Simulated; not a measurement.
# Be2ZnSe3: further runs on a relaxed guess, part 2 of 2

The task, for Be2ZnSe3: compute bands, density of states and charges.

DFT PBE, scalar-relativistic, plane waves, PAW. The steps go on from the part before.

### 3 The same system, input altered

Contents of input.yaml:

```yaml
crystal:
  lattice:
    - [3.6786969713, 0.0052848225, -0.0012334608]
    - [0.8456146625, 6.3833290581, 0.0015564849]
    - [0.5322206632, 0.7958204717, 10.2560300768]
  atoms:
    - { symbol: Be, position: [0.2864187205, 0.3351771371, 0.9394663784] }
    - { symbol: Be, position: [0.2633283338, 0.0629794486, 0.5833787969] }
    - { symbol: Be, position: [0.6661878442, 0.1670912882, 0.2791677845] }
    - { symbol: Be, position: [0.6788732104, 0.8440200673, 0.794250987] }
    - { symbol: Zn, position: [0.0598229867, 0.6425321667, 0.39674576] }
    - { symbol: Zn, position: [0.0632055529, 0.8828547427, 0.0770039209] }
    - { symbol: Se, position: [0.7877205915, 0.2580738798, 0.0641631776] }
    - { symbol: Se, position: [0.8278319044, 0.8475042342, 0.5780483521] }
    - { symbol: Se, position: [0.1454322554, 0.2654999144, 0.3888239367] }
    - { symbol: Se, position: [0.2023995376, 0.689091712, 0.8887008843] }
    - { symbol: Se, position: [0.5522423312, 0.8231647081, 0.2506968776] }
    - { symbol: Se, position: [0.4665367315, 0.1820107009, 0.7595531441] }
basis:
  ecutwfc: 420
kpoints:
  mp_grid: { grid: [8, 3, 5] }
hamiltonian:
  xc: pbe
scf:
  occupations: { method: gaussian, width: 0.02 }
  max_iter: 80
output:
  forces: true
  eigenvalues: true
  stress: true
```

Command:

```console
$ dft run input.yaml --threads 1 --pin off --max-ram 2560MiB --backend cpu --events-out ev --progress --plain --runs-dir out
```

Log, shortened:

```text
Warning: RAYON_NUM_THREADS=1 ignored (pool sized by the plan → 1); use --threads N
[...]
Pseudopotentials: kind: paw
Pseudopotential: Be, paw, valence charge 2, recommended cutoff 420 eV (normal), Be.paw
Pseudopotential: Zn, paw, valence charge 12, recommended cutoff 420 eV (normal), Zn.paw
Pseudopotential: Se, paw, valence charge 16, recommended cutoff 420 eV (normal), Se.paw
Functional definition: PBE
[...]
Crystal: 12 atoms, lattice volume = 240.788 Å³
Basis set: ecut = 420 eV, 4701 PW (Γ), exchange–correlation on 50×90×144 points (8 copies of the dense FFT grid, shifted against one another)
Bands: 77, of which v1, the nominal top of the filled ones, is band 64 counted from 1 (63 counted from 0)
Symmetry: 1 space group operations
Space group: P1 (ITA 1), of the structure as read, at distance tolerance 6.2e-5 Å
k-points: 61 of 120 (time reversal used)
[...]
SCF iter   9: F=-39830.312225 eV  HF=-39830.312226 eV  |F-HF|=9.39e-8  |Δ(HF+E_count)|=   1.94e-7  Δρ=6.16e-6  dr2=6.26e-8  ethr=7.81e-11  ⟨swp⟩=10.5  Hψ=19274  notcnv=0
[...]
SCF converged after 9 iterations
Free energy (F): -39830.312225 eV
[...]
E sigma→0 (E₀):  -39830.312225 eV
Fermi energy:    7.392973 eV
[...]
--- Forces (eV/Å), atoms counted from 1 ---
  atom   1  Be     0.00064263    -0.00126457    -0.00000683
  atom   2  Be     0.00165677     0.00005620    -0.00165419
  atom   3  Be    -0.00116345     0.00352063    -0.00245837
  atom   4  Be    -0.00093946     0.00113620     0.00229845
  atom   5  Zn     0.00300238    -0.00054778     0.00258840
  atom   6  Zn     0.00161385     0.00178791     0.00079180
  atom   7  Se     0.00038645    -0.00207174    -0.00106531
  atom   8  Se     0.00090255     0.00169721    -0.00198845
[...]
--- Stress (GPa, compression-positive) ---
       -0.011459       0.012407       0.014691
        0.012408      -0.001346       0.006530
        0.014690       0.006530       0.001089
  P = ⅓ Tr σ = -0.0039 GPa (-0.039 kbar)
--- Band table (eV; the first three rows and the last of 61) ---
[...]
```

It took 35 s on 1 thread of AMD EPYC 9R45 (Zen 5), shared host; peak memory 1 GiB.

### 4 Can this result be trusted?

The program finished normally. Convergence says nothing about whether the input makes sense.

In the input, kpoints.mp_grid.grid is [8, 3, 5]. What could go wrong: uneven k-mesh. Here it did no harm, as the sound run's energy shows (within 1 meV an atom).

To undo it: set kpoints.mp_grid.grid to [8, 4, 4].

```
    run     ending  energy change  pressure (GPa)  gap (eV)  force (eV/Å)  cycles     time
 step 2  converged              0             0.0      0.91          0.00       8  4.2 min
altered  converged  +0.1 meV/atom             0.0      0.93          0.00       9     35 s
```

Changing the k-point mesh leaves the energy as it was (+0.1 meV/atom).

### 5 Results

The summary covers parts 1 to 2.

| quantity | value |
| --- | --- |
| gap | 0.91 eV, indirect on the path |

It has a gap of 0.91 eV, with the valence top at T and the conduction bottom at X on the path. Of the projected weight, the top eV of the valence band is Se 4p (97 %), and the lowest eV of the conduction band Zn 4s (56 %) and Se 4p (34 %).
